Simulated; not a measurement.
**CaPb3: single points about a listed cell**

Aim: see how energy, forces, stress and gap of CaPb3 answer to moves of single atoms, swapped elements, distortions that keep the symmetry. Nothing is relaxed unless a step says so.

Program: an electronic-structure code. Level of theory: DFT PBEsol, scalar-relativistic, plane waves, PAW. These are calculated values, not measurements.

1 further run of the same task is left out (set aside as unsound or not needed).

## 1. The starting structure

It takes space group Pm-3m (No. 221, cubic). The conventional cell has a = 4.891 Å, b = 4.891 Å, c = 4.891 Å, α = 90.00°, β = 90.00°, γ = 90.00°. Ca (site symmetry m-3m) is surrounded by 12 Pb at 3.46 Å. Pb (site symmetry 4/mmm) is surrounded by 4 Ca at 3.46 Å and 8 Pb at 3.46 Å.

As a file:

```
CELL_PARAMETERS angstrom
4.89100 0.00000 0.00000
0.00000 4.89100 0.00000
0.00000 0.00000 4.89100
ATOMIC_POSITIONS crystal
Ca 0.00000 0.00000 0.00000
Pb 0.00000 0.50000 0.50000
Pb 0.50000 0.00000 0.50000
Pb 0.50000 0.50000 0.00000
```

The structure comes from the Crystallography Open Database.

## 2. A distortion that keeps the symmetry

Against the listed cell: strain xx, yy, zz, yz, xz, xy = +3.9, +3.9, +3.9, +0.0, +0.0, +0.0 %.

The input, input.yaml:

```yaml
crystal:
  lattice:
    - [5.08052625, 0.0, 0.0]
    - [0.0, 5.08052625, 0.0]
    - [0.0, 0.0, 5.08052625]
  atoms:
    - { symbol: Ca, position: [0.0, 0.0, 0.0] }
    - { symbol: Pb, position: [0.0, 0.5, 0.5] }
    - { symbol: Pb, position: [0.5, 0.0, 0.5] }
    - { symbol: Pb, position: [0.5, 0.5, 0.0] }
basis:
  ecutwfc: 420
kpoints:
  mp_grid: { grid: [10, 10, 10] }
hamiltonian:
  xc: pbesol
scf:
  occupations: { method: gaussian, width: 0.1 }
output:
  forces: true
  stress: true
  eigenvalues: true
  populations: true
```

The log of the run (excerpt; [...] marks lines left out):

```text
Warning: RAYON_NUM_THREADS=1 ignored (pool sized by the plan → 1); use --threads N
[...]
Pseudopotentials: kind: paw
Pseudopotential: Ca, paw, valence charge 10, recommended cutoff 420 eV (normal), Ca.paw
Pseudopotential: Pb, paw, valence charge 14, recommended cutoff 420 eV (normal), Pb.paw
Functional definition: PBEsol
[...]
Crystal: 4 atoms, lattice volume = 131.137 Å³
Basis set: ecut = 420 eV, 2553 PW (Γ), exchange–correlation on 72×72×72 points (8 copies of the dense FFT grid, shifted against one another)
Bands: 32, of which v1, the nominal top of the filled ones, is band 26 counted from 1 (25 counted from 0)
Symmetry: 48 space group operations
Space group: Pm-3m (ITA 221), of the structure as read, at distance tolerance 5.1e-5 Å
k-points: 56 of 1000
[...]
SCF iter   1: F=—  HF=-37059.771438 eV  |F-HF|=—  |Δ(HF+E_count)|=         —  Δρ=2.22e-3  dr2=1.01e-2  ethr=1.77e-3  ⟨swp⟩=9.9  Hψ=9630  notcnv=0
[...]
SCF iter   6: F=-37059.770200 eV  HF=-37059.770200 eV  |F-HF|=1.01e-8  |Δ(HF+E_count)|=   2.48e-7  Δρ=6.89e-6  dr2=6.14e-8  ethr=1.92e-10  ⟨swp⟩=10.4  Hψ=9209  notcnv=0
[...]
SCF converged after 6 iterations
Free energy (F): -37059.770200 eV
[...]
E sigma→0 (E₀):  -37059.764482 eV
Entropy (-TS):   -0.011436 eV (-2.859 meV/atom)
Fermi energy:    8.907687 eV
[...]
--- Forces (eV/Å), atoms counted from 1 ---
  atom   1  Ca    -0.00000000     0.00000000    -0.00000000
  atom   2  Pb     0.00000000     0.00000000     0.00000000
  atom   3  Pb    -0.00000000    -0.00000000     0.00000000
  atom   4  Pb     0.00000000    -0.00000000    -0.00000000
[...]
--- Stress (GPa, compression-positive) ---
       -4.277398       0.000000       0.000000
        0.000000      -4.277398       0.000000
       -0.000000       0.000000      -4.277398
  P = ⅓ Tr σ = -4.2774 GPa (-42.774 kbar)
--- Band table (eV; the first three rows and the last of 56) ---
[...]
--- Löwdin populations: 4 sites ---
  site symbol       q [e]
     0     Ca      8.3885
     1     Pb     14.4151
     2     Pb     14.4151
     3     Pb     14.4151
  spilling = 0.007040 (of n_electrons = 52.000000)
```

Wall time 7.3 s (1 thread of an x86-64 CPU, shared host); peak memory 0.51 GiB.

By site:

| atom | Löwdin electrons |
| --- | --- |
| Ca1 | 8.39 |
| Pb2 | 14.42 |
| Pb3 | 14.42 |
| Pb4 | 14.42 |

The Löwdin counts miss 0.37 of the 52 electrons, which the atomic orbitals do not span, so they are no charges.

## 3. One atom moved

What differs from the listed cell: atom 3 (Pb) moved by 0.09 Å.

The input, input.yaml:

```yaml
crystal:
  lattice:
    - [4.891, 0.0, 0.0]
    - [0.0, 4.891, 0.0]
    - [0.0, 0.0, 4.891]
  atoms:
    - { symbol: Ca, position: [0.0, 0.0, 0.0] }
    - { symbol: Pb, position: [0.0, 0.5, 0.5] }
    - { symbol: Pb, position: [0.4983684318, 0.0140339399, 0.5117890002] }
    - { symbol: Pb, position: [0.5, 0.5, 0.0] }
basis:
  ecutwfc: 420
kpoints:
  mp_grid: { grid: [8, 8, 8] }
hamiltonian:
  xc: pbesol
scf:
  occupations: { method: gaussian, width: 0.1 }
output:
  forces: true
  stress: true
  eigenvalues: true
```

The log of the run (excerpt; [...] marks lines left out):

```text
Warning: RAYON_NUM_THREADS=1 ignored (pool sized by the plan → 1); use --threads N
[...]
[... 4 set-up lines as earlier in the session ...]
[...]
Crystal: 4 atoms, lattice volume = 117.002 Å³
Basis set: ecut = 420 eV, 2301 PW (Γ), exchange–correlation on 72×72×72 points (8 copies of the dense FFT grid, shifted against one another)
Bands: 32, of which v1, the nominal top of the filled ones, is band 26 counted from 1 (25 counted from 0)
Symmetry: 1 space group operations
Space group: P1 (ITA 1), of the structure as read, at distance tolerance 4.9e-5 Å
k-points: 260 of 512 (time reversal used)
[...]
SCF iter   1: F=—  HF=-37060.010851 eV  |F-HF|=—  |Δ(HF+E_count)|=         —  Δρ=2.97e-3  dr2=1.91e-2  ethr=1.77e-3  ⟨swp⟩=10.2  Hψ=46522  notcnv=0
[...]
SCF iter   7: F=-37060.005349 eV  HF=-37060.005349 eV  |F-HF|=3.10e-9  |Δ(HF+E_count)|=   7.73e-9  Δρ=2.72e-6  dr2=9.98e-9  ethr=1.92e-10  ⟨swp⟩=9.9  Hψ=36253  notcnv=0
[...]
SCF converged after 7 iterations
Free energy (F): -37060.005349 eV
[...]
E sigma→0 (E₀):  -37060.001829 eV
Entropy (-TS):   -0.007040 eV (-1.760 meV/atom)
Fermi energy:    10.421033 eV
[...]
--- Forces (eV/Å), atoms counted from 1 ---
  atom   1  Ca    -0.01335175    -0.02714740     0.09506547
  atom   2  Pb    -0.00330489     0.02849369     0.00303002
  atom   3  Pb     0.01707184    -0.03189434    -0.12212810
  atom   4  Pb    -0.00041283     0.03054763     0.02402271
[...]
--- Stress (GPa, compression-positive) ---
       -0.612680      -0.005705      -0.004782
       -0.005705      -0.651170       0.041741
       -0.004782       0.041741      -0.629864
  P = ⅓ Tr σ = -0.6312 GPa (-6.312 kbar)
--- Band table (eV; the first three rows and the last of 260) ---
[...]
```

Run time: 48 s. Hardware: 1 thread of an x86-64 CPU, shared host; peak memory 0.93 GiB.

## 4. Substitution of an element, cell strained: Pb → C, first probe

What differs from the listed cell: C takes all sites of Pb, and lengths are scaled by 0.795 as a first guess of the size; strain xx, yy, zz, yz, xz, xy = +3.4, +3.4, +3.4, +0.0, +0.0, +0.0 %.

The input, input.yaml:

```yaml
crystal:
  lattice:
    - [4.0206441603, 0.0, 0.0]
    - [0.0, 4.0206441603, 0.0]
    - [0.0, 0.0, 4.0206441603]
  atoms:
    - { symbol: Ca, position: [0.0, 0.0, 0.0] }
    - { symbol: C, position: [0.0, 0.5, 0.5] }
    - { symbol: C, position: [0.5, 0.0, 0.5] }
    - { symbol: C, position: [0.5, 0.5, 0.0] }
basis:
  ecutwfc: 420
kpoints:
  mp_grid: { grid: [4, 4, 4] }
hamiltonian:
  xc: pbesol
scf:
  occupations: { method: gaussian, width: 0.1 }
output:
  forces: true
  stress: true
  eigenvalues: true
```

The log of the run (excerpt; [...] marks lines left out):

```text
[...]
SCF converged after 6 iterations
Free energy (F): -2520.748503 eV
[...]
E sigma→0 (E₀):  -2520.740324 eV
Entropy (-TS):   -0.016357 eV (-4.089 meV/atom)
Fermi energy:    4.443373 eV
[...]
--- Forces (eV/Å), atoms counted from 1 ---
  atom   1  Ca    -0.00000000     0.00000000    -0.00000000
  atom   2  C      0.00000000    -0.00000000    -0.00000000
  atom   3  C      0.00000000    -0.00000000     0.00000000
  atom   4  C      0.00000000    -0.00000000    -0.00000000
[...]
--- Stress (GPa, compression-positive) ---
      -20.870590       0.000000       0.000000
       -0.000000     -20.870590       0.000000
        0.000000       0.000000     -20.870590
  P = ⅓ Tr σ = -20.8706 GPa (-208.706 kbar)
--- Band table (eV; the first three rows and the last of 10) ---
  k-point 0: bands = ["-34.7176", "-15.8027", "-15.8027", "-15.8027", "-6.4280", "-2.4832", "-2.4832", "2.6487", "2.6487", "2.6487", "5.6174", "5.6174", "5.6174", "7.3820", "7.3820"]
[...]
```

It took 0.57 s on 1 thread of an x86-64 CPU, shared host; peak memory 0.32 GiB.

## 5. Substitution of an element, cell strained: Pb → C

input.yaml, as its differences from that of step 4:

```diff
@@ -13,3 +13,3 @@
 kpoints:
-  mp_grid: { grid: [4, 4, 4] }
+  mp_grid: { grid: [10, 10, 10] }
 hamiltonian:
```

The log of the run (excerpt; [...] marks lines left out):

```text
Warning: RAYON_NUM_THREADS=1 ignored (pool sized by the plan → 1); use --threads N
[...]
[... 2 set-up lines as earlier in the session ...]
Pseudopotential: C, paw, valence charge 4, recommended cutoff 420 eV (normal), C.paw
[... 1 set-up line as earlier in the session ...]
[...]
Crystal: 4 atoms, lattice volume = 64.996 Å³
Basis set: ecut = 420 eV, 1309 PW (Γ), exchange–correlation on 54×54×54 points (8 copies of the dense FFT grid, shifted against one another)
Bands: 15, of which v1, the nominal top of the filled ones, is band 11 counted from 1 (10 counted from 0)
[... 1 set-up line as earlier in the session ...]
Space group: Pm-3m (ITA 221), of the structure as read, at distance tolerance 4.0e-5 Å
k-points: 56 of 1000
[...]
SCF iter   1: F=—  HF=-2520.870962 eV  |F-HF|=—  |Δ(HF+E_count)|=         —  Δρ=7.49e-3  dr2=3.52e-2  ethr=1.77e-3  ⟨swp⟩=6.0  Hψ=4661  notcnv=0
[...]
SCF iter   6: F=-2520.860977 eV  HF=-2520.860977 eV  |F-HF|=3.51e-9  |Δ(HF+E_count)|=   6.17e-8  Δρ=7.62e-6  dr2=5.39e-8  ethr=4.55e-10  ⟨swp⟩=5.2  Hψ=3992  notcnv=0
[...]
SCF converged after 6 iterations
Free energy (F): -2520.860977 eV
[...]
E sigma→0 (E₀):  -2520.855675 eV
Entropy (-TS):   -0.010602 eV (-2.651 meV/atom)
Fermi energy:    4.496258 eV
[...]
--- Forces (eV/Å), atoms counted from 1 ---
  atom   1  Ca     0.00000000    -0.00000000     0.00000000
  atom   2  C      0.00000000     0.00000000     0.00000000
  atom   3  C      0.00000000    -0.00000000     0.00000000
  atom   4  C      0.00000000    -0.00000000     0.00000000
[...]
--- Stress (GPa, compression-positive) ---
      -21.807506       0.000000       0.000000
        0.000000     -21.807506       0.000000
       -0.000000       0.000000     -21.807506
  P = ⅓ Tr σ = -21.8075 GPa (-218.075 kbar)
--- Band table (eV; the first three rows and the last of 56) ---
  k-point 0: bands = ["-34.6868", "-15.7731", "-15.7731", "-15.7731", "-6.4403", "-2.4980", "-2.4980", "2.6355", "2.6355", "2.6355", "5.6053", "5.6053", "5.6053", "7.3619", "7.3619"]
[...]
```

Run time: 1.7 s. Hardware: 1 thread of an x86-64 CPU, shared host; peak memory 0.38 GiB.

## 6. Summary of results

| step | case | energy (meV/atom) | pressure (GPa) | largest force (eV/Å) | gap on the mesh (eV) |
| --- | --- | --- | --- | --- | --- |
| 2 | a distortion that keeps the symmetry | +0.0 | -4.3 | 0.00 | 0.00 |
| 3 | one atom moved | -59.3* | -0.6 | 0.13 | 0.00 |
| 5 | substitution of an element, cell strained: Pb → C | n/a | -21.8 | 0.00 | 0.00 |

Energies are counted from step 2, with the smearing taken to zero; a star marks another k mesh, which can shift energies by itself, so starred rows don't rank against the others. Other atoms or functionals have another zero of energy (n/a). A gap of 0.00 means none on the mesh at this level.

In words: Among the distorted cells of the listed formula and level the largest force, 0.13 eV/Å, acts on Pb3 in step 3. The distorted cells of the listed formula and level show no gap on the mesh. Spin-orbit coupling is left out for Pb.
